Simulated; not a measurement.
# Ga5CuSe8: further runs on the relaxed cell

This session takes Ga5CuSe8 and sets out to get the carriers' masses and compute the optical spectrum.

Method: DFT PBE, scalar-relativistic, plane waves, PAW.

**1. The system as given**

Symmetry: P-42m, No. 111, tetragonal system. Conventional cell: a = 5.535 Å, b = 5.535 Å, c = 11.312 Å, α = 90.00°, β = 90.00°, γ = 90.00°. Around Ga (site symmetry 2) lie 4 Se at 2.43 to 2.51 Å. Ga (site symmetry -42m) is surrounded by 4 Se at 2.46 Å. Cu (site symmetry -42m) is surrounded by 4 Se at 2.43 Å. Around Se (site symmetry m) lie 3 Ga at 2.46 to 2.51 Å. Around Se (site symmetry m) lie 2 Ga at 2.43 Å and 1 Cu at 2.43 Å.

Structure file:

```
CELL_PARAMETERS angstrom
5.53455 0.00000 0.00000
0.00000 5.53455 0.00000
0.00000 0.00000 11.31158
ATOMIC_POSITIONS crystal
Ga 0.00000 0.50000 0.25477
Ga 0.50000 0.00000 0.74523
Ga 0.00000 0.50000 0.74523
Ga 0.50000 0.00000 0.25477
Ga 0.00000 0.00000 0.00000
Cu 0.50000 0.50000 0.50000
Se 0.26609 0.26609 0.11591
Se 0.73391 0.73391 0.11591
Se 0.26609 0.73391 0.88409
Se 0.73391 0.26609 0.88409
Se 0.24045 0.24045 0.61848
Se 0.75955 0.75955 0.61848
Se 0.24045 0.75955 0.38152
Se 0.75955 0.24045 0.38152
```

It goes back to an entry of the Materials Project, which need not be the stable form.

It is the result of an earlier relaxation at this level (volume 24.75 Å³/atom; gap on the mesh: 0.35 eV).

**2. Seeking the band edges over the whole zone**

input.yaml

```yaml
crystal:
  lattice:
    - [5.5345495615, 0.0, 0.0]
    - [0.0, 5.5345495615, 0.0]
    - [0.0, 0.0, 11.3115847861]
  atoms:
    - { symbol: Ga, position: [0.0, 0.5, 0.2547719558] }
    - { symbol: Ga, position: [0.5, 0.0, 0.7452280442] }
    - { symbol: Ga, position: [0.0, 0.5, 0.7452280442] }
    - { symbol: Ga, position: [0.5, 0.0, 0.2547719558] }
    - { symbol: Ga, position: [0.0, 0.0, 0.0] }
    - { symbol: Cu, position: [0.5, 0.5, 0.5] }
    - { symbol: Se, position: [0.2660931828, 0.2660931828, 0.1159096173] }
    - { symbol: Se, position: [0.7339068172, 0.7339068172, 0.1159096173] }
    - { symbol: Se, position: [0.2660931828, 0.7339068172, 0.8840903827] }
    - { symbol: Se, position: [0.7339068172, 0.2660931828, 0.8840903827] }
    - { symbol: Se, position: [0.2404485853, 0.2404485853, 0.6184766928] }
    - { symbol: Se, position: [0.7595514147, 0.7595514147, 0.6184766928] }
    - { symbol: Se, position: [0.2404485853, 0.7595514147, 0.3815233072] }
    - { symbol: Se, position: [0.7595514147, 0.2404485853, 0.3815233072] }
basis:
  ecutwfc: 420
kpoints:
  mp_grid: { grid: [8, 8, 4] }
  band_path: { path: [VBM, CBM], npoints: 2 }
hamiltonian:
  xc: pbe
scf:
  occupations: { method: gaussian, width: 0.02 }
output:
  forces: false
  stress: false
  eigenvalues: true
checkpoint:
  read: start.run
  write: ck
  compress: false
  write_wavefunctions: false
  write_every: 100000
```

Command:

```console
> dft run input.yaml --threads 8 --pin off --max-ram 22528MiB --backend cpu --events-out ev --progress --plain --runs-dir out
```

Log (excerpt; [...] marks lines left out):

```text
[...]
SCF converged after 3 iterations
Free energy (F): -69300.682409 eV
[...]
E sigma→0 (E₀):  -69300.682409 eV
Fermi energy:    7.435629 eV
[...]
--- Band table (eV; the first three rows and the last of 45) ---
[...]
```

Wall time 52 s (8 threads of Intel Xeon 6975P-C (Granite Rapids), shared host); peak memory 2.8 GiB.

start.run is the saved state of the run that this one goes on from.

**3. Levels beside the edges**

Edit input.yaml of step 2 so:

```diff
@@ -24,3 +24,2 @@
   mp_grid: { grid: [8, 8, 4] }
-  band_path: { path: [VBM, CBM], npoints: 2 }
 hamiltonian:
@@ -33,2 +32,35 @@
   eigenvalues: true
+  eigenstates:
+    kpoints:
+      - [0.5, 0.5, 0.5]
+      - [0.517617018, 0.5, 0.5]
+      - [0.482382982, 0.5, 0.5]
+      - [0.5, 0.517617018, 0.5]
+      - [0.5, 0.482382982, 0.5]
+      - [0.5, 0.5, 0.536005893]
+      - [0.5, 0.5, 0.463994107]
+      - [0.512457113, 0.512457113, 0.5]
+      - [0.487542887, 0.487542887, 0.5]
+      - [0.512457113, 0.5, 0.525460011]
+      - [0.487542887, 0.5, 0.474539989]
+      - [0.5, 0.512457113, 0.525460011]
+      - [0.5, 0.487542887, 0.474539989]
+      - [0.51017119, 0.51017119, 0.520788012]
+      - [0.48982881, 0.48982881, 0.479211988]
+      - [0.0, 0.0, 0.0]
+      - [0.017617018, 0.0, 0.0]
+      - [-0.017617018, 0.0, 0.0]
+      - [0.0, 0.017617018, 0.0]
+      - [0.0, -0.017617018, 0.0]
+      - [0.0, 0.0, 0.036005893]
+      - [0.0, 0.0, -0.036005893]
+      - [0.012457113, 0.012457113, 0.0]
+      - [-0.012457113, -0.012457113, 0.0]
+      - [0.012457113, 0.0, 0.025460011]
+      - [-0.012457113, 0.0, -0.025460011]
+      - [0.0, 0.012457113, 0.025460011]
+      - [0.0, -0.012457113, -0.025460011]
+      - [0.01017119, 0.01017119, 0.020788012]
+      - [-0.01017119, -0.01017119, -0.020788012]
+    e_range: [-1.850691, 1.850691]
 checkpoint:
```

Command:

```console
> dft run input.yaml --threads 8 --pin off --max-ram 22528MiB --backend cpu --events-out ev --progress --plain --runs-dir out
```

Log (excerpt; [...] marks lines left out):

```text
Warning: checkpoint.read: basis.xc_grid differs: saved 2, current 1 (points along each axis for each point of the dense box; where the key is left out runs that use forces, runs that use the stress, dielectric runs by a finite field, finite-displacement phonons, runs of [...]
Warning: RAYON_NUM_THREADS=8 ignored (pool sized by the plan → 8); use --threads N
[...]
Pseudopotentials: kind: paw
Pseudopotential: Ga, paw, valence charge 13, recommended cutoff 420 eV (normal), Ga.paw
Pseudopotential: Cu, paw, valence charge 19, recommended cutoff 420 eV (normal), Cu.paw
Pseudopotential: Se, paw, valence charge 16, recommended cutoff 420 eV (normal), Se.paw
Functional definition: PBE
[...]
Crystal: 14 atoms, lattice volume = 346.488 Å³
Basis set: ecut = 420 eV, 6745 PW (Γ)
Bands: 128, of which v1, the nominal top of the filled ones, is band 106 counted from 1 (105 counted from 0)
Symmetry: 8 space group operations
Space group: P-42m (ITA 111), of the structure as read, at distance tolerance 7.0e-5 Å
k-points: 45 of 256 (time reversal used)
[...]
SCF iter   1: F=—  HF=-69300.682561 eV  |F-HF|=—  |Δ(HF+E_count)|=         —  Δρ=1.89e-6  dr2=1.65e-8  ethr=1.50e-7  ⟨swp⟩=3.0  Hψ=34191  notcnv=0
[...]
SCF iter   3: F=-69300.682409 eV  HF=-69300.682409 eV  |F-HF|=1.08e-9  |Δ(HF+E_count)|=   5.34e-9  Δρ=1.37e-6  dr2=5.78e-9  ethr=2.17e-12  ⟨swp⟩=1.0  Hψ=16470  notcnv=0
[...]
NSCF: frozen V_eff on 30 k-points
SCF converged after 3 iterations
Free energy (F): -69300.682409 eV
[...]
E sigma→0 (E₀):  -69300.682409 eV
Fermi energy:    7.435629 eV
[...]
--- Band table (eV; the first three rows and the last of 45) ---
[...]
```

It took 25 s on 8 threads of Intel Xeon 6975P-C (Granite Rapids), shared host; peak memory 2.8 GiB.

The search puts the valence top at k = (0.500, 0.500, 0.500) and the conduction bottom at (0.000, 0.000, 0.000), 0.35 eV apart.

Effective masses from the curvature, by central differences over 0.02 1/Å, in electron masses along Cartesian directions (n/a: flat, of the wrong sign, or not an extremum):

| carrier | band | x | y | z | [110] | [101] | [011] | [111] |
| --- | --- | --- | --- | --- | --- | --- | --- | --- |
| hole | 106 | 1.05 | 1.05 | 2.83 | 15.46 | 1.54 | 1.54 | 6.26 |
| hole | 105 | 0.70 | 0.70 | 2.83 | 0.43 | 1.11 | 1.11 | 0.60 |
| electron | 107 | 0.10 | 0.10 | 0.12 | 0.10 | 0.11 | 0.11 | 0.11 |

Spin-orbit coupling is left out. With atoms this heavy it splits and remixes the bands at the edges, so these masses, of holes above all, would change.

[end of part 1 of 2]
